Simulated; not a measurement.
# CH4AlFS: a spread of methods and bases, part 2 of 2

Gaussian basis; the settings change from run to run. Earlier steps stand in the parts before.

## Step 6: HSE06/6-31++G**

Options: D3(BJ) with three-body dispersion.

Input file in.yaml:

```yaml
crystal:
  periodic: [false, false, false]
  atoms:
    - {symbol: F, position_ang: [-2.054848, 0.666231, -1.326512]}
    - {symbol: Al, position_ang: [-0.554251, 1.079375, -0.786660]}
    - {symbol: C, position_ang: [0.467846, -0.181118, 0.297495]}
    - {symbol: S, position_ang: [-0.409884, -1.728924, 0.581827]}
    - {symbol: H, position_ang: [-0.002257, 2.502736, -1.178571]}
    - {symbol: H, position_ang: [0.703872, 0.315665, 1.245391]}
    - {symbol: H, position_ang: [1.420247, -0.358781, -0.214717]}
    - {symbol: H, position_ang: [0.521376, -2.352285, 1.325746]}
basis:
  gaussian: {orbitals: "6-31++G**"}
hamiltonian: {xc: {name: HSE06}, dispersion: d3bjatm}
output: {forces: true}
```

On the command line:

```bash
$ dft run in.yaml --threads 2 --pin off --events-out ev --progress --plain --max-ram 4352MiB
```

Output (excerpt; [...] marks lines left out):

```text
Functional definition: HSE06
  name "HSE06"
  cite "Heyd, Scuseria & Ernzerhof, J. Chem. Phys. 118, 8207 (2003) doi:10.1063/1.1564060"
  cite "Krukau, Vydrov, Izmaylov & Scuseria, J. Chem. Phys. 125, 224106 (2006) doi:10.1063/1.2404663"
  cite "Heyd & Scuseria, J. Chem. Phys. 120, 7274 (2004) doi:10.1063/1.1668634"
  cite "Ernzerhof & Perdew, J. Chem. Phys. 109, 3313 (1998) doi:10.1063/1.476928"
  cite "Perdew, Burke & Ernzerhof, Phys. Rev. Lett. 77, 3865 (1996) doi:10.1103/PhysRevLett.77.3865"
  parent pbe
[...]
  # The whole range is PBE's own exchange, as in plane waves. The composition of these papers is wPBEh.
[...]
924 factors; integrals over basis functions are off by at most 9.5e-4 eV
114 factors; integrals over basis functions are off by at most 1.4e-6 eV
[...]
mean field -21241.19298305 eV, -780.5994443293 hartree, gradient 7.1e-5 eV, S^2 0.000000; 0 other end points of the search recorded, 0 dependent functions left out
[...]
reference -21241.19306696 eV, -780.5994474131 hartree; 24, 24 occupied and 84, 84 virtual orbitals, 924 factors
Total energy: -21241.30365804 eV, -780.6035115602 hartree
Atom 0 at    -2.054848     0.666231    -1.326512 Å, force    -0.580359    -0.158302    -0.209540 eV/Å
Atom 1 at    -0.554251     1.079375    -0.786660 Å, force     0.475221     0.206834     0.135747 eV/Å
Atom 2 at     0.467846    -0.181118     0.297495 Å, force     0.099182     0.063661     0.018949 eV/Å
Atom 3 at    -0.409884    -1.728924     0.581827 Å, force    -0.200571    -0.203708    -0.004159 eV/Å
Atom 4 at    -0.002257     2.502736    -1.178571 Å, force     0.025520     0.055894    -0.013407 eV/Å
Atom 5 at     0.703872     0.315665     1.245391 Å, force     0.040952     0.057307     0.056367 eV/Å
Atom 6 at     1.420247    -0.358781    -0.214717 Å, force     0.083279     0.017384    -0.029856 eV/Å
Atom 7 at     0.521376    -2.352285     1.325746 Å, force     0.056777    -0.039071     0.045899 eV/Å
Dipole moment:     0.604244     0.212005     0.197440 e Å
```

Wall time 3.3 s (2 threads of Arm Neoverse V1, shared host).

Largest force 0.637 eV/Å, dipole 3.22 D.

## Step 7: rPW86-PBE/def2-TZVPD

Set apart from the defaults: D4 dispersion.

in.yaml, as its differences from that of step 6:

```diff
@@ -12,4 +12,4 @@
 basis:
-  gaussian: {orbitals: "6-31++G**"}
-hamiltonian: {xc: {name: HSE06}, dispersion: d3bjatm}
+  gaussian: {orbitals: def2-TZVPD}
+hamiltonian: {xc: {name: rPW86-PBE}, dispersion: d4}
 output: {forces: true}
```

The command is unchanged.

Output (excerpt; [...] marks lines left out):

```text
Functional definition: rPW86-PBE
  name "rPW86-PBE"
  cite "Murray, Lee & Langreth, J. Chem. Theory Comput. 5, 2754 (2009) doi:10.1021/ct900365q"
  cite "Perdew, Burke & Ernzerhof, Phys. Rev. Lett. 77, 3865 (1996) doi:10.1103/PhysRevLett.77.3865"
  parent pbe
[...]
1132 factors; their error is unknown
[...]
mean field -21279.54299278 eV, -782.0087811923 hartree, gradient 1.1e-5 eV, S^2 0.000000; 0 other end points of the search recorded, 0 dependent functions left out
[...]
reference -21279.54314651 eV, -782.0087868419 hartree; 24, 24 occupied and 178, 178 virtual orbitals, 1132 factors
Total energy: -21279.71868427 eV, -782.0152377355 hartree
Atom 0 at    -2.054848     0.666231    -1.326512 Å, force    -0.615998    -0.171381    -0.220896 eV/Å
Atom 1 at    -0.554251     1.079375    -0.786660 Å, force     0.510982     0.302835     0.108800 eV/Å
Atom 2 at     0.467846    -0.181118     0.297495 Å, force     0.166778     0.209759    -0.015391 eV/Å
Atom 3 at    -0.409884    -1.728924     0.581827 Å, force    -0.405880    -0.320438    -0.050893 eV/Å
Atom 4 at    -0.002257     2.502736    -1.178571 Å, force     0.008332     0.036654    -0.012899 eV/Å
Atom 5 at     0.703872     0.315665     1.245391 Å, force     0.044554     0.075055     0.098699 eV/Å
Atom 6 at     1.420247    -0.358781    -0.214717 Å, force     0.119716     0.004135    -0.054581 eV/Å
Atom 7 at     0.521376    -2.352285     1.325746 Å, force     0.171517    -0.136618     0.147161 eV/Å
Dipole moment:     0.514114     0.188737     0.164152 e Å
```

Wall time 11 s (2 threads of Arm Neoverse V1, shared host); peak memory 0.29 GiB.

Largest force 0.676 eV/Å, dipole 2.75 D.

## Step 8: wB97/def2-TZVPP

This run has density fitting with cc-pVTZ-jkfit, a point charge of 2.00 e beside it, the search for lower states set to light.

in.yaml, as its differences from that of step 7:

```diff
@@ -12,4 +12,4 @@
 basis:
-  gaussian: {orbitals: def2-TZVPD}
-hamiltonian: {xc: {name: rPW86-PBE}, dispersion: d4}
-output: {forces: true}
+  gaussian: {orbitals: def2-TZVPP, fitting: {mean_field: cc-pVTZ-jkfit}, point_charges: [{charge: 2.00, position_ang: [5.379, 0.710, 0.645]}]}
+hamiltonian: {xc: {name: wB97}}
+scf: {lower_state_search: light}
```

The command is unchanged.

Output (excerpt; [...] marks lines left out):

```text
Functional definition: wB97
  name "wB97"
  cite "Chai & Head-Gordon, J. Chem. Phys. 128, 084106 (2008) doi:10.1063/1.2834918"
  cite "Becke, J. Chem. Phys. 107, 8554 (1997) doi:10.1063/1.475007"
[...]
  # The coefficients of nought are those of the uniform gas.
[...]
      + integral(e_c_pw_opposite_spin*poly(b97_u_opposite, 1, cos1, cos2, cos3, cos4))
520 factors; integrals over basis functions are off by at most 1.3e0 eV
520 factors; integrals over basis functions are off by at most 1.6e-5 eV
[...]
mean field -21254.49646566 eV, -781.0883382978 hartree, gradient 2.8e-5 eV, S^2 0.000000; 0 other end points of the search recorded, 0 dependent functions left out
reference -21254.49645437 eV, -781.0883378830 hartree; 24, 24 occupied and 178, 178 virtual orbitals, 520 factors
Total energy: -21254.49645437 eV, -781.0883378830 hartree
```

Wall time 7 s (2 threads of Arm Neoverse V1, shared host); peak memory 0.4 GiB.

## Step 9: PBE0-DH/def2-TZVPP

in.yaml, as its differences from that of step 8:

```diff
@@ -12,4 +12,4 @@
 basis:
-  gaussian: {orbitals: def2-TZVPP, fitting: {mean_field: cc-pVTZ-jkfit}, point_charges: [{charge: 2.00, position_ang: [5.379, 0.710, 0.645]}]}
-hamiltonian: {xc: {name: wB97}}
-scf: {lower_state_search: light}
+  gaussian: {orbitals: def2-TZVPP}
+hamiltonian: {xc: {name: PBE0-DH}}
+output: {forces: true}
```

Same command.

Output (excerpt; [...] marks lines left out):

```text
Functional definition: PBE0-DH
  name "PBE0-DH"
  cite "Brémond & Adamo, J. Chem. Phys. 135, 024106 (2011) doi:10.1063/1.3604569"
  cite "Perdew, Burke & Ernzerhof, Phys. Rev. Lett. 77, 3865 (1996) doi:10.1103/PhysRevLett.77.3865"
[...]
1189 factors; integrals over basis functions are off by at most 1.1e-3 eV
[...]
mean field -21240.73039171 eV, -780.5824444112 hartree, gradient 2.9e-6 eV, S^2 0.000000; 0 other end points of the search recorded, 0 dependent functions left out
12 core orbitals not correlated: weight in the atoms' cores, before any rotation towards them, 1.000 or more for the frozen orbitals, at most 0.000 for the correlated occupied ones
reference -21240.73041220 eV, -780.5824451643 hartree; 12, 12 occupied and 178, 178 virtual orbitals, 1189 factors
second order -22.58984373 eV of doubles, -0.00000000 eV of singles
[...]
Total energy: -21243.55414267 eV, -780.6862153450 hartree
Atom 0 at    -2.054848     0.666231    -1.326512 Å, force     0.196556     0.053456     0.070933 eV/Å
Atom 1 at    -0.554251     1.079375    -0.786660 Å, force    -0.138223    -0.007330    -0.063838 eV/Å
Atom 2 at     0.467846    -0.181118     0.297495 Å, force     0.058849    -0.008366     0.032410 eV/Å
Atom 3 at    -0.409884    -1.728924     0.581827 Å, force     0.215232     0.029769     0.091766 eV/Å
Atom 4 at    -0.002257     2.502736    -1.178571 Å, force    -0.029939    -0.089803     0.027193 eV/Å
Atom 5 at     0.703872     0.315665     1.245391 Å, force    -0.032212    -0.080132    -0.126064 eV/Å
Atom 6 at     1.420247    -0.358781    -0.214717 Å, force    -0.131607     0.013309     0.076596 eV/Å
Atom 7 at     0.521376    -2.352285     1.325746 Å, force    -0.138657     0.089097    -0.108995 eV/Å
Dipole moment:     0.545407     0.190172     0.178757 e Å
```

Run time: 16 s. Hardware: 2 threads of Arm Neoverse V1, shared host; peak memory 0.62 GiB.

Largest force 0.236 eV/Å, dipole 2.90 D.

## Step 10: B2PLYP/def2-TZVP

Set apart from the defaults: atoms shaken by 0.03 Å, high accuracy.

Input file in.yaml:

```yaml
crystal:
  periodic: [false, false, false]
  atoms:
    - {symbol: F, position_ang: [-2.081980, 0.717656, -1.335781]}
    - {symbol: Al, position_ang: [-0.573988, 1.016801, -0.768143]}
    - {symbol: C, position_ang: [0.475705, -0.147377, 0.271343]}
    - {symbol: S, position_ang: [-0.346990, -1.702926, 0.515230]}
    - {symbol: H, position_ang: [-0.001239, 2.527526, -1.166884]}
    - {symbol: H, position_ang: [0.735406, 0.301451, 1.252859]}
    - {symbol: H, position_ang: [1.415350, -0.398554, -0.240311]}
    - {symbol: H, position_ang: [0.496962, -2.388032, 1.355166]}
basis:
  gaussian: {orbitals: def2-TZVP}
hamiltonian: {xc: {name: B2PLYP}}
accuracy: high
output: {forces: true}
```

Same command.

Output (excerpt; [...] marks lines left out):

```text
Functional definition: B2PLYP
  name "B2PLYP"
  cite "Grimme, J. Chem. Phys. 124, 034108 (2006) doi:10.1063/1.2148954"
  cite "Becke, Phys. Rev. A 38, 3098 (1988) doi:10.1103/PhysRevA.38.3098"
  cite "Lee, Yang & Parr, Phys. Rev. B 37, 785 (1988) doi:10.1103/PhysRevB.37.785"
[...]
2846 factors; integrals over basis functions are off by at most 5.4e-9 eV
[...]
mean field -21240.18533184 eV, -780.5624138305 hartree, gradient 9.2e-9 eV, S^2 0.000000; 0 other end points of the search recorded, 0 dependent functions left out
12 core orbitals not correlated: weight in the atoms' cores, before any rotation towards them, 1.000 or more for the frozen orbitals, at most 0.000 for the correlated occupied ones
reference -21240.18535885 eV, -780.5624148231 hartree; 12, 12 occupied and 136, 136 virtual orbitals, 2846 factors
second order -21.94254896 eV of doubles, -0.00000000 eV of singles
[...]
Total energy: -21246.10984707 eV, -780.7801357494 hartree
Atom 0 at    -2.081980     0.717656    -1.335781 Å, force    -0.273143    -0.284874    -0.024477 eV/Å
Atom 1 at    -0.573988     1.016801    -0.768143 Å, force     0.164030     2.331535    -0.893353 eV/Å
Atom 2 at     0.475705    -0.147377     0.271343 Å, force     1.426244    -0.823876     1.060239 eV/Å
Atom 3 at    -0.346990    -1.702926     0.515230 Å, force    -0.605185    -1.412686     0.618267 eV/Å
Atom 4 at    -0.001239     2.527526    -1.166884 Å, force    -0.337294    -1.006026     0.265181 eV/Å
Atom 5 at     0.735406     0.301451     1.252859 Å, force    -0.113717     0.024766    -0.581865 eV/Å
Atom 6 at     1.415350    -0.398554    -0.240311 Å, force    -0.014855     0.591627     0.033292 eV/Å
Atom 7 at     0.496962    -2.388032     1.355166 Å, force    -0.246080     0.579534    -0.477283 eV/Å
Dipole moment:     0.529756     0.049498     0.238756 e Å
```

Run time: 41 s. Hardware: 2 threads of Arm Neoverse V1, shared host; peak memory 0.77 GiB.

Largest force 2.502 eV/Å, dipole 2.80 D.

## Step 11: All runs side by side

```csv
level,charge,multiplicity,geometry,functions,energy (eV),time
CAM-B3LYP/def2-TZVPP,1,2,relaxed,202,-21245.455,13 s
rPW86-PBE/pcseg-2,0,1,relaxed,184,-21279.963,7.5 s
SPW92/pcseg-2,1,2,shaken,184,-21152.624,8 s
HSE06/6-31++G**,0,3,relaxed,108,-21236.374,25 s
HSE06/6-31++G**,0,1,relaxed,108,-21241.304,3.3 s
rPW86-PBE/def2-TZVPD,0,1,relaxed,202,-21279.719,11 s
wB97/def2-TZVPP,0,1,"relaxed, point charge",202,-21254.496,7 s
PBE0-DH/def2-TZVPP,0,1,relaxed,202,-21243.554,16 s
B2PLYP/def2-TZVP,0,1,shaken,160,-21246.110,41 s
```

## Step 12: Results

This closing draws on all 2 parts.

```
                                         quantity                   value
                                             runs                       9
                                         quickest  HSE06/6-31++G**, 3.3 s
                                          slowest  B2PLYP/def2-TZVP, 41 s
spread of total energies, same state and geometry                 38.7 eV
                  dipole, same state and geometry          2.75 to 3.22 D
```

What this shows: B2PLYP/def2-TZVP took 12 times as long as HSE06/6-31++G**. The jobs differ in tasks and options as well as level. The totals spread over 39 eV; they can't be compared across methods or bases. At the PBE0-D4/def2-TZVP geometry and in the same state, runs without warnings or point charges leave forces up to 0.68 eV/Å (rPW86-PBE/def2-TZVPD), against 2.5 eV/Å where the atoms were moved. At that geometry and state the dipole changes by 17 % between the lowest and highest value.
